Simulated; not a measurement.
**C6H3FZr: a short trajectory**

What does C6H3FZr do in its first 100 fs with a Langevin thermostat, with the temperature set to 700 K?

Method: BLYP/def2-SVP with D3(BJ) with three-body dispersion; program: unnamed code, Gaussian basis.

**1. The relaxed structure**

The geometry comes from an earlier relaxation with PBE0-D4 in a triple-zeta def2 set; it is a stationary point, not always the lowest conformer. Zr takes the def2 core potential; no spin-orbit term is included.

SMILES `C#[C][Zr]([F])([C]#C)[C]#C`, 11 atoms, charge 0, spin multiplicity 1.

Atoms are counted from 1 here; the program's logs count them from 0.

Bond lengths: C1–C2 1.216 Å, C1–H9 1.067 Å, C2–Zr3 2.171 Å, Zr3–F4 1.883 Å, Zr3–C5 2.171 Å, Zr3–C7 2.171 Å, C5–C6 1.216 Å, C6–H10 1.067 Å, C7–C8 1.216 Å, C8–H11 1.067 Å. Angles: C2–C1–H9 179.9°, C1–C2–Zr3 179.4°, C2–Zr3–F4 109.5°, C2–Zr3–C5 109.4°, C2–Zr3–C7 109.4°, F4–Zr3–C5 109.5°, F4–Zr3–C7 109.5°, C5–Zr3–C7 109.5°, Zr3–C5–C6 179.4°, C5–C6–H10 179.9°, Zr3–C7–C8 179.4°, C7–C8–H11 179.9°.

**2. Dynamics**

The input, in.yaml:

```yaml
crystal:
  periodic: [false, false, false]
  atoms:
    - {symbol: C, position_ang: [-0.567361, 0.258895, 3.149830]}
    - {symbol: C, position_ang: [-0.622813, 0.220521, 1.935780]}
    - {symbol: Zr, position_ang: [-0.698493, 0.146795, -0.232714]}
    - {symbol: F, position_ang: [-2.451190, 0.514931, -0.814111]}
    - {symbol: C, position_ang: [0.663277, 1.625502, -1.052909]}
    - {symbol: C, position_ang: [1.435056, 2.448799, -1.505691]}
    - {symbol: C, position_ang: [-0.110762, -1.831074, -0.908207]}
    - {symbol: C, position_ang: [0.228524, -2.938014, -1.279745]}
    - {symbol: H, position_ang: [-0.517409, 0.292281, 4.215624]}
    - {symbol: H, position_ang: [2.113596, 3.171036, -1.902539]}
    - {symbol: H, position_ang: [0.527565, -3.909670, -1.605308]}
basis:
  gaussian: {orbitals: def2-SVP}
hamiltonian: {xc: {name: BLYP}, dispersion: d3bjatm}
md: {timestep: 2 fs, n_steps: 50, ensemble: nvt_langevin, temperature: 700, initial_velocities: maxwell_boltzmann, friction: 0.01, seed: 362}
```

The run is started by

```bash
> dft run in.yaml --threads 4 --pin off --events-out ev --progress --plain --max-ram 11315MiB
```

The log of the run, cut to the lines that bear on the results:

```text
Functional definition: BLYP
  name "BLYP"
  cite "Becke, Phys. Rev. A 38, 3098 (1988) doi:10.1103/PhysRevA.38.3098"
  cite "Lee, Yang & Parr, Phys. Rev. B 37, 785 (1988) doi:10.1103/PhysRevB.37.785"
[...]
1548 factors; their error is unknown
[...]
mean field -10255.49975190 eV, -376.8826644550 hartree, gradient 3.3e-5 eV, S^2 0.000000; 0 other end points of the search recorded, 0 dependent functions left out
[...]
reference -10255.50022631 eV, -376.8826818893 hartree; 30, 30 occupied and 114, 114 virtual orbitals, 1548 factors
md step     0: t =     0.00 fs  T =   636.4 K  F+E_penalty+E_count = -10256.09712054 eV  E_kin = 0.904820 eV  (31 SCF iters)
[...]
md step    12: t =    24.00 fs  T =   528.4 K  F+E_penalty+E_count = -10255.71990802 eV  E_kin = 0.751317 eV  (36 SCF iters, 5 dispersion substeps)
[...]
md step    24: t =    48.00 fs  T =   445.0 K  F+E_penalty+E_count = -10255.48823404 eV  E_kin = 0.632671 eV  (36 SCF iters, 5 dispersion substeps)
[...]
md step    36: t =    72.00 fs  T =   523.9 K  F+E_penalty+E_count = -10255.63304990 eV  E_kin = 0.744953 eV  (36 SCF iters, 5 dispersion substeps)
[...]
md step    48: t =    96.00 fs  T =   480.4 K  F+E_penalty+E_count = -10255.44580425 eV  E_kin = 0.683081 eV  (36 SCF iters, 5 dispersion substeps)
[...]
md step    49: t =    98.00 fs  T =   541.0 K  F+E_penalty+E_count = -10255.42637336 eV  E_kin = 0.769250 eV  (35 SCF iters, 5 dispersion substeps)
[...]
md step    50: t =   100.00 fs  T =   704.4 K  F+E_penalty+E_count = -10255.67632235 eV  E_kin = 1.001611 eV  (37 SCF iters, 5 dispersion substeps)
Total energy: -10255.67680529 eV, -376.8891710471 hartree
Atom 0 at    -0.198493    -0.071558     3.253776 Å, force    -0.232989     0.990062     0.659841 eV/Å
Atom 1 at    -0.556794    -0.177567     2.076211 Å, force     0.084557    -0.341242    -1.413412 eV/Å
Atom 2 at    -0.520810    -0.026632    -0.154968 Å, force    -0.049578     1.420757     0.729731 eV/Å
Atom 3 at    -2.227222     0.541230    -0.834951 Å, force     0.320621    -0.096737     0.189438 eV/Å
Atom 4 at     1.012048     1.493119    -0.803129 Å, force    -1.763152    -2.417555     1.737805 eV/Å
Atom 5 at     1.529571     2.257156    -1.590334 Å, force     0.737303     1.247349    -1.043406 eV/Å
Atom 6 at    -0.150946    -1.935811    -1.011601 Å, force    -0.281463     2.302652     1.375272 eV/Å
Atom 7 at    -0.147795    -3.005988    -1.568688 Å, force     0.612454    -1.869964    -1.182774 eV/Å
Atom 8 at    -0.070173     0.410150     4.222628 Å, force     0.204235    -0.551856     0.095396 eV/Å
Atom 9 at     1.956979     2.980195    -2.236075 Å, force     0.462708     0.553462    -0.566729 eV/Å
Atom 10 at     0.196701    -3.831972    -2.125554 Å, force    -0.094696    -1.236928    -0.581161 eV/Å
Dipole moment:     0.254415    -0.068437    -0.099218 e Å
```

It took 36 s on 4 threads of AMD EPYC 9R45, shared host.

**3. Frames and traces**

One row in 4; energies are counted from the first frame:

| time (fs) | T (K) | potential (meV) | Zr3–C7 (Å) |
| --- | --- | --- | --- |
| 0.0 | 636 | 0.0 | 2.171 |
| 8.0 | 397 | 547.6 | 2.094 |
| 16.0 | 381 | 753.6 | 2.098 |
| 24.0 | 528 | 377.2 | 2.084 |
| 32.0 | 449 | 502.0 | 2.180 |
| 40.0 | 403 | 704.0 | 2.208 |
| 48.0 | 445 | 608.9 | 2.280 |
| 56.0 | 524 | 564.8 | 2.241 |
| 64.0 | 458 | 660.3 | 2.281 |
| 72.0 | 524 | 464.1 | 2.232 |
| 80.0 | 756 | 259.9 | 2.231 |
| 88.0 | 532 | 554.8 | 2.149 |
| 96.0 | 480 | 651.3 | 2.129 |

Positions (Å) and forces (eV/Å) at 100.0 fs:

```xyz
11

C    -0.198   -0.072    3.254   -0.233    0.990    0.660
C    -0.557   -0.178    2.076    0.085   -0.341   -1.413
Zr   -0.521   -0.027   -0.155   -0.050    1.421    0.730
F    -2.227    0.541   -0.835    0.321   -0.097    0.189
C     1.012    1.493   -0.803   -1.763   -2.418    1.738
C     1.530    2.257   -1.590    0.737    1.247   -1.043
C    -0.151   -1.936   -1.012   -0.281    2.303    1.375
C    -0.148   -3.006   -1.569    0.612   -1.870   -1.183
H    -0.070    0.410    4.223    0.204   -0.552    0.095
H     1.957    2.980   -2.236    0.463    0.553   -0.567
H     0.197   -3.832   -2.126   -0.095   -1.237   -0.581
```

**4. Outcome**

| quantity | value |
| --- | --- |
| length | 50 steps of 2.0 fs |
| temperature, first and last frame | 636, 704 K |
| temperature, second half | mean 543 K, from 363 to 785 K |
| swing of the potential | 842 meV |
| range of Zr3–C7 | 2.074 to 2.281 Å |

What this shows: From 636 K at the start the temperature swings between 327 and 785 K: with 11 atoms it has no steady value yet; energy flows between kinetic and potential parts, and any thermostat adds or takes heat. Zr3–C7 swings most, by 0.21 Å; no bond breaks. A run of 100 fs gives no averages.
